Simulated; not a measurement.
# C2H4FGaO: a short trajectory

Aim: follow C2H4FGaO for 50 steps with a Nosé-Hoover thermostat (300 K) and see how far bonds stretch and how energy moves between motion and potential.

The runs use an electronic-structure code, Gaussian basis; revPBE/6-31G*.

**1. The relaxed structure**

The structure was relaxed beforehand with PBE0-D4 in a triple-zeta def2 set.

9 atoms, charge 0, spin multiplicity 1.

Atoms are counted from 1 here; the program's logs count them from 0.

Bond lengths: O1–C2 1.346 Å, O1–H6 0.964 Å, C2–C4 1.338 Å, C2–H7 1.084 Å, Ga3–H8 1.706 Å, C4–F5 1.333 Å, C4–H9 1.082 Å. Angles: C2–O1–H6 108.1°, O1–C2–C4 122.2°, O1–C2–H7 119.2°, C4–C2–H7 118.5°, C2–C4–F5 122.0°, C2–C4–H9 123.1°, F5–C4–H9 114.5°.

**2. The run**

Contents of in.yaml:

```yaml
crystal:
  periodic: [false, false, false]
  atoms:
    - {symbol: O, position_ang: [-0.846272, 1.175786, 0.496742]}
    - {symbol: C, position_ang: [0.309052, 0.544627, 0.215099]}
    - {symbol: Ga, position_ang: [-0.625854, -2.112428, -0.133696]}
    - {symbol: C, position_ang: [0.663894, 0.229845, -1.035755]}
    - {symbol: F, position_ang: [-0.105783, 0.525484, -2.083040]}
    - {symbol: H, position_ang: [-1.142462, 0.883903, 1.366476]}
    - {symbol: H, position_ang: [1.003906, 0.329408, 1.018866]}
    - {symbol: H, position_ang: [-0.804675, -1.455604, 1.430119]}
    - {symbol: H, position_ang: [1.636894, -0.167321, -1.291813]}
basis:
  gaussian: {orbitals: "6-31G*"}
hamiltonian: {xc: {name: revPBE}}
md: {timestep: 1 fs, n_steps: 50, ensemble: nvt_nose_hoover, temperature: 300, initial_velocities: maxwell_boltzmann, seed: 156}
```

The run is started by

```sh
dft run in.yaml --threads 4 --pin off --events-out ev --progress --plain --max-ram 10444MiB
```

What it wrote:

```text
Functional definition: revPBE
  name "revPBE"
  cite "Zhang & Yang, Phys. Rev. Lett. 80, 890 (1998) doi:10.1103/PhysRevLett.80.890"
  cite "Perdew, Burke & Ernzerhof, Phys. Rev. Lett. 77, 3865 (1996) doi:10.1103/PhysRevLett.77.3865"
  parameter kappa = 1.245
  parameter beta = 0.06672455060314922
  exchange = pbe_x(kappa = kappa, mu = beta*pi^2/3)
  correlation = pbe_c(beta = beta)
1161 factors; their error is unknown
mean field evaluation 1: about -59260.6173 eV, gradient 5.0e1 eV
mean field evaluation 2: about -59223.5447 eV, gradient 1.2e2 eV
mean field evaluation 4: about -59265.3835 eV, gradient 9.6e0 eV
mean field evaluation 8: about -59265.5577 eV, gradient 1.8e-1 eV
mean field evaluation 16: about -59265.4981 eV, gradient 2.1e-3 eV
mean field -59265.49812921 eV, -2177.9668846509 hartree, gradient 1.7e-5 eV, S^2 0.000000; 0 other end points of the search recorded, 0 dependent functions left out
the calculation of the forces begins
reference -59265.49817854 eV, -2177.9668864639 hartree; 32, 32 occupied and 71, 71 virtual orbitals, 1161 factors
md step     0: t =     0.00 fs  T =   300.0 K  F+E_penalty+E_count = -59265.49812921 eV  E_kin = 0.271446 eV  conserved = -59265.22668321 eV  (30 SCF iters)
these checks for a lower state are left out or cut short: starts, cluster_reference, orbital_swaps, neighbouring_geometries, increment
1161 factors; their error is unknown
mean field -59265.49637595 eV, -2177.9668202200 hartree, gradient 2.1e-5 eV, S^2 0.000000; 0 other end points of the search recorded, 0 dependent functions left out
the calculation of the forces begins
reference -59265.49642534 eV, -2177.9668220351 hartree; 32, 32 occupied and 71, 71 virtual orbitals, 1161 factors
md step     1: t =     1.00 fs  T =   297.9 K  F+E_penalty+E_count = -59265.49637595 eV  E_kin = 0.269522 eV  conserved = -59265.22685407 eV  (32 SCF iters)
these checks for a lower state are left out or cut short: starts, cluster_reference, orbital_swaps, neighbouring_geometries, increment
1161 factors; their error is unknown
mean field evaluation 32: about -59265.4682 eV, gradient 1.6e-3 eV
mean field -59265.46821879 eV, -2177.9657854635 hartree, gradient 2.1e-5 eV, S^2 0.000000; 0 other end points of the search recorded, 0 dependent functions left out
the calculation of the forces begins
reference -59265.46826822 eV, -2177.9657872800 hartree; 32, 32 occupied and 71, 71 virtual orbitals, 1161 factors
md step     2: t =     2.00 fs  T =   269.1 K  F+E_penalty+E_count = -59265.46821879 eV  E_kin = 0.243505 eV  conserved = -59265.22471511 eV  (32 SCF iters)
[... from here on, the SCF cycles and remarks between the steps are left out ...]
md step     3: t =     3.00 fs  T =   243.7 K  F+E_penalty+E_count = -59265.44387765 eV  E_kin = 0.220476 eV  conserved = -59265.22340791 eV  (31 SCF iters)
md step     4: t =     4.00 fs  T =   242.2 K  F+E_penalty+E_count = -59265.44322310 eV  E_kin = 0.219109 eV  conserved = -59265.22413376 eV  (32 SCF iters)
md step     5: t =     5.00 fs  T =   253.6 K  F+E_penalty+E_count = -59265.45539280 eV  E_kin = 0.229438 eV  conserved = -59265.22599583 eV  (32 SCF iters)
md step     6: t =     6.00 fs  T =   250.4 K  F+E_penalty+E_count = -59265.45312653 eV  E_kin = 0.226609 eV  conserved = -59265.22658868 eV  (31 SCF iters)
md step     7: t =     7.00 fs  T =   226.9 K  F+E_penalty+E_count = -59265.42965335 eV  E_kin = 0.205318 eV  conserved = -59265.22444214 eV  (31 SCF iters)
md step     8: t =     8.00 fs  T =   213.4 K  F+E_penalty+E_count = -59265.41594633 eV  E_kin = 0.193110 eV  conserved = -59265.22298515 eV  (32 SCF iters)
md step     9: t =     9.00 fs  T =   229.3 K  F+E_penalty+E_count = -59265.43212668 eV  E_kin = 0.207477 eV  conserved = -59265.22485208 eV  (32 SCF iters)
md step    10: t =    10.00 fs  T =   250.0 K  F+E_penalty+E_count = -59265.45255411 eV  E_kin = 0.226248 eV  conserved = -59265.22657629 eV  (32 SCF iters)
md step    11: t =    11.00 fs  T =   249.3 K  F+E_penalty+E_count = -59265.45115571 eV  E_kin = 0.225559 eV  conserved = -59265.22594674 eV  (32 SCF iters)
md step    12: t =    12.00 fs  T =   233.9 K  F+E_penalty+E_count = -59265.43555515 eV  E_kin = 0.211604 eV  conserved = -59265.22438539 eV  (33 SCF iters)
md step    13: t =    13.00 fs  T =   226.4 K  F+E_penalty+E_count = -59265.42832337 eV  E_kin = 0.204889 eV  conserved = -59265.22395810 eV  (33 SCF iters)
md step    14: t =    14.00 fs  T =   233.4 K  F+E_penalty+E_count = -59265.43571224 eV  E_kin = 0.211144 eV  conserved = -59265.22519107 eV  (32 SCF iters)
md step    15: t =    15.00 fs  T =   236.8 K  F+E_penalty+E_count = -59265.43992398 eV  E_kin = 0.214217 eV  conserved = -59265.22644080 eV  (32 SCF iters)
md step    16: t =    16.00 fs  T =   220.4 K  F+E_penalty+E_count = -59265.42421520 eV  E_kin = 0.199454 eV  conserved = -59265.22561269 eV  (32 SCF iters)
md step    17: t =    17.00 fs  T =   196.3 K  F+E_penalty+E_count = -59265.40086399 eV  E_kin = 0.177598 eV  conserved = -59265.22423437 eV  (32 SCF iters)
md step    18: t =    18.00 fs  T =   182.5 K  F+E_penalty+E_count = -59265.38890095 eV  E_kin = 0.165108 eV  conserved = -59265.22487987 eV  (31 SCF iters)
md step    19: t =    19.00 fs  T =   173.6 K  F+E_penalty+E_count = -59265.38125236 eV  E_kin = 0.157102 eV  conserved = -59265.22536130 eV  (32 SCF iters)
md step    20: t =    20.00 fs  T =   162.5 K  F+E_penalty+E_count = -59265.37048500 eV  E_kin = 0.147054 eV  conserved = -59265.22477243 eV  (32 SCF iters)
md step    21: t =    21.00 fs  T =   155.6 K  F+E_penalty+E_count = -59265.36370806 eV  E_kin = 0.140817 eV  conserved = -59265.22436984 eV  (32 SCF iters)
md step    22: t =    22.00 fs  T =   159.6 K  F+E_penalty+E_count = -59265.36717842 eV  E_kin = 0.144418 eV  conserved = -59265.22438834 eV  (32 SCF iters)
md step    23: t =    23.00 fs  T =   173.3 K  F+E_penalty+E_count = -59265.38007591 eV  E_kin = 0.156848 eV  conserved = -59265.22502802 eV  (32 SCF iters)
md step    24: t =    24.00 fs  T =   186.1 K  F+E_penalty+E_count = -59265.39227865 eV  E_kin = 0.168395 eV  conserved = -59265.22588448 eV  (32 SCF iters)
md step    25: t =    25.00 fs  T =   187.7 K  F+E_penalty+E_count = -59265.39288438 eV  E_kin = 0.169839 eV  conserved = -59265.22526741 eV  (33 SCF iters)
md step    26: t =    26.00 fs  T =   188.0 K  F+E_penalty+E_count = -59265.39178598 eV  E_kin = 0.170131 eV  conserved = -59265.22411289 eV  (32 SCF iters)
md step    27: t =    27.00 fs  T =   199.3 K  F+E_penalty+E_count = -59265.40321163 eV  E_kin = 0.180317 eV  conserved = -59265.22560995 eV  (32 SCF iters)
md step    28: t =    28.00 fs  T =   201.3 K  F+E_penalty+E_count = -59265.40633301 eV  E_kin = 0.182183 eV  conserved = -59265.22714366 eV  (32 SCF iters)
md step    29: t =    29.00 fs  T =   173.5 K  F+E_penalty+E_count = -59265.37944925 eV  E_kin = 0.157020 eV  conserved = -59265.22569620 eV  (32 SCF iters)
md step    30: t =    30.00 fs  T =   134.2 K  F+E_penalty+E_count = -59265.34159031 eV  E_kin = 0.121443 eV  conserved = -59265.22365037 eV  (32 SCF iters)
md step    31: t =    31.00 fs  T =   113.1 K  F+E_penalty+E_count = -59265.32222193 eV  E_kin = 0.102321 eV  conserved = -59265.22360705 eV  (33 SCF iters)
md step    32: t =    32.00 fs  T =   112.3 K  F+E_penalty+E_count = -59265.32280389 eV  E_kin = 0.101630 eV  conserved = -59265.22507774 eV  (33 SCF iters)
md step    33: t =    33.00 fs  T =   110.1 K  F+E_penalty+E_count = -59265.32168086 eV  E_kin = 0.099656 eV  conserved = -59265.22613766 eV  (33 SCF iters)
md step    34: t =    34.00 fs  T =    91.4 K  F+E_penalty+E_count = -59265.30358912 eV  E_kin = 0.082660 eV  conserved = -59265.22524278 eV  (32 SCF iters)
md step    35: t =    35.00 fs  T =    70.9 K  F+E_penalty+E_count = -59265.28279787 eV  E_kin = 0.064130 eV  conserved = -59265.22315422 eV  (32 SCF iters)
md step    36: t =    36.00 fs  T =    77.2 K  F+E_penalty+E_count = -59265.28861773 eV  E_kin = 0.069811 eV  conserved = -59265.22346177 eV  (32 SCF iters)
md step    37: t =    37.00 fs  T =   105.5 K  F+E_penalty+E_count = -59265.31645016 eV  E_kin = 0.095454 eV  conserved = -59265.22587236 eV  (32 SCF iters)
md step    38: t =    38.00 fs  T =   122.2 K  F+E_penalty+E_count = -59265.33193781 eV  E_kin = 0.110573 eV  conserved = -59265.22653143 eV  (31 SCF iters)
md step    39: t =    39.00 fs  T =   115.3 K  F+E_penalty+E_count = -59265.32378668 eV  E_kin = 0.104281 eV  conserved = -59265.22498800 eV  (32 SCF iters)
md step    40: t =    40.00 fs  T =   106.4 K  F+E_penalty+E_count = -59265.31383086 eV  E_kin = 0.096274 eV  conserved = -59265.22334763 eV  (32 SCF iters)
md step    41: t =    41.00 fs  T =   120.1 K  F+E_penalty+E_count = -59265.32611157 eV  E_kin = 0.108653 eV  conserved = -59265.22357854 eV  (32 SCF iters)
md step    42: t =    42.00 fs  T =   152.4 K  F+E_penalty+E_count = -59265.35692471 eV  E_kin = 0.137877 eV  conserved = -59265.22558121 eV  (32 SCF iters)
md step    43: t =    43.00 fs  T =   173.8 K  F+E_penalty+E_count = -59265.37708339 eV  E_kin = 0.157297 eV  conserved = -59265.22683021 eV  (31 SCF iters)
md step    44: t =    44.00 fs  T =   167.8 K  F+E_penalty+E_count = -59265.36947093 eV  E_kin = 0.151787 eV  conserved = -59265.22527875 eV  (31 SCF iters)
md step    45: t =    45.00 fs  T =   156.5 K  F+E_penalty+E_count = -59265.35671835 eV  E_kin = 0.141628 eV  conserved = -59265.22322221 eV  (32 SCF iters)
md step    46: t =    46.00 fs  T =   167.5 K  F+E_penalty+E_count = -59265.36715905 eV  E_kin = 0.151575 eV  conserved = -59265.22426853 eV  (32 SCF iters)
md step    47: t =    47.00 fs  T =   187.7 K  F+E_penalty+E_count = -59265.38674395 eV  E_kin = 0.169804 eV  conserved = -59265.22624796 eV  (32 SCF iters)
md step    48: t =    48.00 fs  T =   187.8 K  F+E_penalty+E_count = -59265.38622696 eV  E_kin = 0.169966 eV  conserved = -59265.22624300 eV  (32 SCF iters)
md step    49: t =    49.00 fs  T =   165.1 K  F+E_penalty+E_count = -59265.36360467 eV  E_kin = 0.149376 eV  conserved = -59265.22485861 eV  (33 SCF iters)
these checks for a lower state are left out or cut short: starts, cluster_reference, orbital_swaps, neighbouring_geometries, increment
1161 factors; their error is unknown
mean field -59265.33910434 eV, -2177.9610405947 hartree, gradient 9.0e-6 eV, S^2 0.000000; 0 other end points of the search recorded, 0 dependent functions left out
the calculation of the forces begins
reference -59265.33915254 eV, -2177.9610423660 hartree; 32, 32 occupied and 71, 71 virtual orbitals, 1161 factors
1161 factors; their error is unknown
mean field evaluation 416: about -59265.3391 eV, gradient 1.6e-5 eV
mean field -59265.33910434 eV, -2177.9610405947 hartree, gradient 1.6e-5 eV, S^2 0.000000; 1 other end points of the search recorded, 0 dependent functions left out
the calculation of the forces begins
reference -59265.33915254 eV, -2177.9610423660 hartree; 32, 32 occupied and 71, 71 virtual orbitals, 1161 factors
md step    50: t =    50.00 fs  T =   140.0 K  F+E_penalty+E_count = -59265.33910434 eV  E_kin = 0.126694 eV  conserved = -59265.22361542 eV  (31 SCF iters)
Total energy: -59265.33915254 eV, -2177.9610423660 hartree
Atom 0 at    -0.862446     1.239852     0.710171 Å, force     0.204432    -1.069930    -0.309272 eV/Å
Atom 1 at     0.296161     0.633747     0.213647 Å, force     0.196962    -0.319665    -0.099486 eV/Å
Atom 2 at    -0.630908    -2.129278    -0.138609 Å, force     0.086584    -0.129935    -0.201562 eV/Å
Atom 3 at     0.680884     0.302378    -1.089168 Å, force    -1.079552     0.452050     1.958683 eV/Å
Atom 4 at    -0.060560     0.429670    -2.202909 Å, force    -0.309825     0.301026    -0.122413 eV/Å
Atom 5 at    -1.219696     0.566793     1.396262 Å, force     0.564646     0.776221    -0.904684 eV/Å
Atom 6 at     1.055353     0.407596     1.002052 Å, force    -0.144960     0.078846    -0.561190 eV/Å
Atom 7 at    -1.109345    -1.282275     1.273242 Å, force    -0.113855     0.032457     0.305582 eV/Å
Atom 8 at     1.672422    -0.073414    -1.282636 Å, force     0.595568    -0.121070    -0.065659 eV/Å
Dipole moment:     0.324260    -0.082544     0.209154 e Å
```

Run time: 29 s. Hardware: 4 threads of Intel Xeon 6975P-C, shared host.

**3. The trajectory**

One row in 4; energies are counted from the first frame:

| time (fs) | T (K) | potential (meV) | conserved (meV) | Ga3–H8 (Å) |
| --- | --- | --- | --- | --- |
| 0.0 | 300 | 0.0 | 0.00 | 1.706 |
| 4.0 | 242 | 54.9 | 2.55 | 1.774 |
| 8.0 | 213 | 82.2 | 3.70 | 1.824 |
| 12.0 | 234 | 62.6 | 2.30 | 1.813 |
| 16.0 | 220 | 73.9 | 1.07 | 1.753 |
| 20.0 | 163 | 127.6 | 1.91 | 1.692 |
| 24.0 | 186 | 105.8 | 0.80 | 1.693 |
| 28.0 | 201 | 91.8 | -0.46 | 1.752 |
| 32.0 | 112 | 175.3 | 1.60 | 1.811 |
| 36.0 | 77 | 209.5 | 3.22 | 1.821 |
| 40.0 | 106 | 184.3 | 3.34 | 1.778 |
| 44.0 | 168 | 128.7 | 1.40 | 1.723 |
| 48.0 | 188 | 111.9 | 0.44 | 1.703 |

Positions (Å) and forces (eV/Å) at 50.0 fs:

```xyz
9

O    -0.862    1.240    0.710    0.204   -1.070   -0.309
C     0.296    0.634    0.214    0.197   -0.320   -0.099
Ga   -0.631   -2.129   -0.139    0.087   -0.130   -0.202
C     0.681    0.302   -1.089   -1.080    0.452    1.959
F    -0.061    0.430   -2.203   -0.310    0.301   -0.122
H    -1.220    0.567    1.396    0.565    0.776   -0.905
H     1.055    0.408    1.002   -0.145    0.079   -0.561
H    -1.109   -1.282    1.273   -0.114    0.032    0.306
H     1.672   -0.073   -1.283    0.596   -0.121   -0.066
```

**4. What came out**

| quantity | value |
| --- | --- |
| length | 50 steps of 1.0 fs |
| temperature, first and last frame | 300, 140 K |
| temperature, second half | mean 143 K, from 71 to 201 K |
| swing of the potential | 215 meV |
| largest change of the conserved energy | 3.70 meV |
| range of Ga3–H8 | 1.683 to 1.827 Å |

**Reading.** The temperature starts at 300 K and ranges from 71 to 300 K; in so small a system it swings widely. The conserved energy moves by 3.70 meV, 1.7 % of the potential's swing, so the step is short enough for this stretch. Ga3–H8 swings most, by 0.14 Å; no bond breaks. A run of 50 fs gives no averages.
